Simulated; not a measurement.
Program: an electronic-structure code.

Input:

```yaml
crystal:
  lattice:
    - [-4.754, -2.744723, 4.327333]
    - [4.754, -2.744723, 4.327333]
    - [0.0, 5.489446, 4.327333]
  atoms:
    - { symbol: Al, position: [0.35340146, 0.35476801, 0.34726651] }
    - { symbol: Al, position: [0.14585762, 0.14921422, 0.14490218] }
    - { symbol: Al, position: [0.65134776, 0.65987003, 0.62884982] }
    - { symbol: Al, position: [0.85572317, 0.84962538, 0.8475728] }
    - { symbol: O, position: [0.4051968, 0.59760824, 0.74595126] }
    - { symbol: O, position: [0.74953535, 0.40914309, 0.60209127] }
    - { symbol: O, position: [0.58326357, 0.74421903, 0.3916722] }
    - { symbol: O, position: [0.5941916, 0.42470578, 0.24610719] }
    - { symbol: O, position: [0.24093772, 0.59495154, 0.40067798] }
    - { symbol: O, position: [0.40063991, 0.25410737, 0.59624502] }
    - { symbol: Si, position: [0.66323042, 0.6638468, 0.16354441] }
    - { symbol: Al, position: [0.14776489, 0.1484101, 0.64817012] }
    - { symbol: Al, position: [0.35361253, 0.35424074, 0.85397994] }
    - { symbol: O, position: [0.90137339, 0.09620584, 0.74683672] }
    - { symbol: O, position: [0.24648039, 0.90200957, 0.59595777] }
    - { symbol: O, position: [0.09559294, 0.24709439, 0.40175237] }
    - { symbol: O, position: [0.11876539, 0.90276443, 0.23268197] }
    - { symbol: O, position: [0.73244793, 0.11936537, 0.40250983] }
    - { symbol: O, position: [0.90213718, 0.73306102, 0.61910058] }
    - { symbol: Al, position: [0.84687908, 0.35404693, 0.85451056] }
    - { symbol: Al, position: [0.64456716, 0.14647622, 0.64892077] }
    - { symbol: Al, position: [0.1285053, 0.65190657, 0.15960797] }
    - { symbol: Al, position: [0.34718593, 0.85631089, 0.34938671] }
    - { symbol: O, position: [0.89134064, 0.58385538, 0.24392918] }
    - { symbol: O, position: [0.24559723, 0.40578797, 0.09735722] }
    - { symbol: O, position: [0.10172337, 0.75009599, 0.90886693] }
    - { symbol: O, position: [0.09585846, 0.40124389, 0.75378721] }
    - { symbol: O, position: [0.74573155, 0.59483552, 0.92448151] }
    - { symbol: O, position: [0.90032998, 0.24152527, 0.09465906] }
    - { symbol: Al, position: [0.35413058, 0.84752613, 0.8537361] }
    - { symbol: Al, position: [0.14852792, 0.6451653, 0.64619912] }
    - { symbol: Al, position: [0.65925656, 0.1291433, 0.15171293] }
    - { symbol: Al, position: [0.84901865, 0.34782621, 0.35610862] }
    - { symbol: O, position: [0.40853092, 0.10234196, 0.24993554] }
    - { symbol: O, position: [0.7436191, 0.89195808, 0.08362346] }
    - { symbol: O, position: [0.59699544, 0.2462413, 0.90554604] }
    - { symbol: O, position: [0.59429571, 0.90094273, 0.74126199] }
    - { symbol: O, position: [0.2534669, 0.09650148, 0.90097953] }
    - { symbol: O, position: [0.4241077, 0.746382, 0.09453488] }
basis:
  ecutwfc: 420.0
kpoints:
  mp_grid: { grid: [2, 2, 2] }
hamiltonian:
  xc: pbesol
  pseudopotentials: { kind: paw, paw: { folder: soft_1 } }
scf:
  occupations: { method: gaussian, width: 0.02 }
  lower_state_search: "off"
  max_iter: 75
neb:
  images: 1
  f_tol: 0.05
  max_iterations: 8
  order_check: false
  final_atoms:
    - { symbol: O, position: [0.38061831, 0.76677392, 0.09716553] }
    - { symbol: O, position: [0.24596828, 0.09862872, 0.9033544] }
    - { symbol: O, position: [0.59898803, 0.90506194, 0.75835362] }
    - { symbol: O, position: [0.59801498, 0.25284832, 0.90361644] }
    - { symbol: O, position: [0.75578815, 0.91611215, 0.10805085] }
    - { symbol: O, position: [0.39761996, 0.09081233, 0.24978512] }
    - { symbol: Al, position: [0.84792951, 0.37084161, 0.34010219] }
    - { symbol: Al, position: [0.64357799, 0.15213648, 0.15020697] }
    - { symbol: Al, position: [0.14590123, 0.65235041, 0.64523895] }
    - { symbol: Al, position: [0.35349131, 0.85470481, 0.85082891] }
    - { symbol: O, position: [0.90506194, 0.25835363, 0.09898802] }
    - { symbol: O, position: [0.76677392, 0.59716554, 0.88061831] }
    - { symbol: O, position: [0.09862872, 0.40335437, 0.7459683] }
    - { symbol: O, position: [0.09081233, 0.74978511, 0.89761997] }
    - { symbol: O, position: [0.25284832, 0.40361643, 0.09801499] }
    - { symbol: O, position: [0.91611214, 0.60805088, 0.25578812] }
    - { symbol: Al, position: [0.37084161, 0.84010219, 0.34792951] }
    - { symbol: Al, position: [0.15213648, 0.65020697, 0.14357799] }
    - { symbol: Al, position: [0.65235041, 0.14523896, 0.64590123] }
    - { symbol: Al, position: [0.85470481, 0.35082891, 0.85349131] }
    - { symbol: O, position: [0.90509445, 0.75352678, 0.57534517] }
    - { symbol: O, position: [0.75352676, 0.07534519, 0.40509445] }
    - { symbol: O, position: [0.07534519, 0.90509444, 0.25352677] }
    - { symbol: O, position: [0.09395737, 0.25365887, 0.40233697] }
    - { symbol: O, position: [0.25365888, 0.90233695, 0.59395737] }
    - { symbol: O, position: [0.90233694, 0.09395738, 0.75365888] }
    - { symbol: Al, position: [0.3515608, 0.3515608, 0.85156082] }
    - { symbol: Al, position: [0.14569487, 0.14569487, 0.64569488] }
    - { symbol: Si, position: [0.83618479, 0.83618479, 0.33618477] }
    - { symbol: O, position: [0.40335438, 0.24596829, 0.59862873] }
    - { symbol: O, position: [0.25835362, 0.59898802, 0.40506195] }
    - { symbol: O, position: [0.59716554, 0.38061831, 0.26677392] }
    - { symbol: O, position: [0.60805087, 0.75578814, 0.41611214] }
    - { symbol: O, position: [0.74978512, 0.39761997, 0.59081233] }
    - { symbol: O, position: [0.40361643, 0.59801499, 0.75284833] }
    - { symbol: Al, position: [0.84010219, 0.84792951, 0.8708416] }
    - { symbol: Al, position: [0.65020698, 0.643578, 0.65213647] }
    - { symbol: Al, position: [0.14523895, 0.14590123, 0.15235043] }
    - { symbol: Al, position: [0.3508289, 0.3534913, 0.35470482] }
```

Command:

```bash
$ dft run input.yaml --threads 2 --pin off --max-ram 5120MiB --backend cpu --events-out ev --progress --plain --runs-dir out
```

Does this input run?

The program refused the input.

```
Error: 28 input errors — fix all and re-run
  1. invalid value for `neb.final_atoms`: atom 0 is O but atom 0 of crystal.atoms is Al — the final endpoint must list the same atoms in the same order
  2. invalid value for `neb.final_atoms`: atom 1 is O but atom 1 of crystal.atoms is Al — the final endpoint must list the same atoms in the same order
  3. invalid value for `neb.final_atoms`: atom 2 is O but atom 2 of crystal.atoms is Al — the final endpoint must list the same atoms in the same order
  4. invalid value for `neb.final_atoms`: atom 3 is O but atom 3 of crystal.atoms is Al — the final endpoint must list the same atoms in the same order
  5. invalid value for `neb.final_atoms`: atom 6 is Al but atom 6 of crystal.atoms is O — the final endpoint must list the same atoms in the same order
  6. invalid value for `neb.final_atoms`: atom 7 is Al but atom 7 of crystal.atoms is O — the final endpoint must list the same atoms in the same order
  7. invalid value for `neb.final_atoms`: atom 8 is Al but atom 8 of crystal.atoms is O — the final endpoint must list the same atoms in the same order
[...]
 26. invalid value for `neb.final_atoms`: atom 36 is Al but atom 36 of crystal.atoms is O — the final endpoint must list the same atoms in the same order
 27. invalid value for `neb.final_atoms`: atom 37 is Al but atom 37 of crystal.atoms is O — the final endpoint must list the same atoms in the same order
 28. invalid value for `neb.final_atoms`: atom 38 is Al but atom 38 of crystal.atoms is O — the final endpoint must list the same atoms in the same order
```

The PBEsol path search behind this (39 atoms in its input) lasted 0.02 s of wall time on 2 threads of Intel Xeon 6975P-C (Granite Rapids). The host was shared with other jobs. The program was a development build.
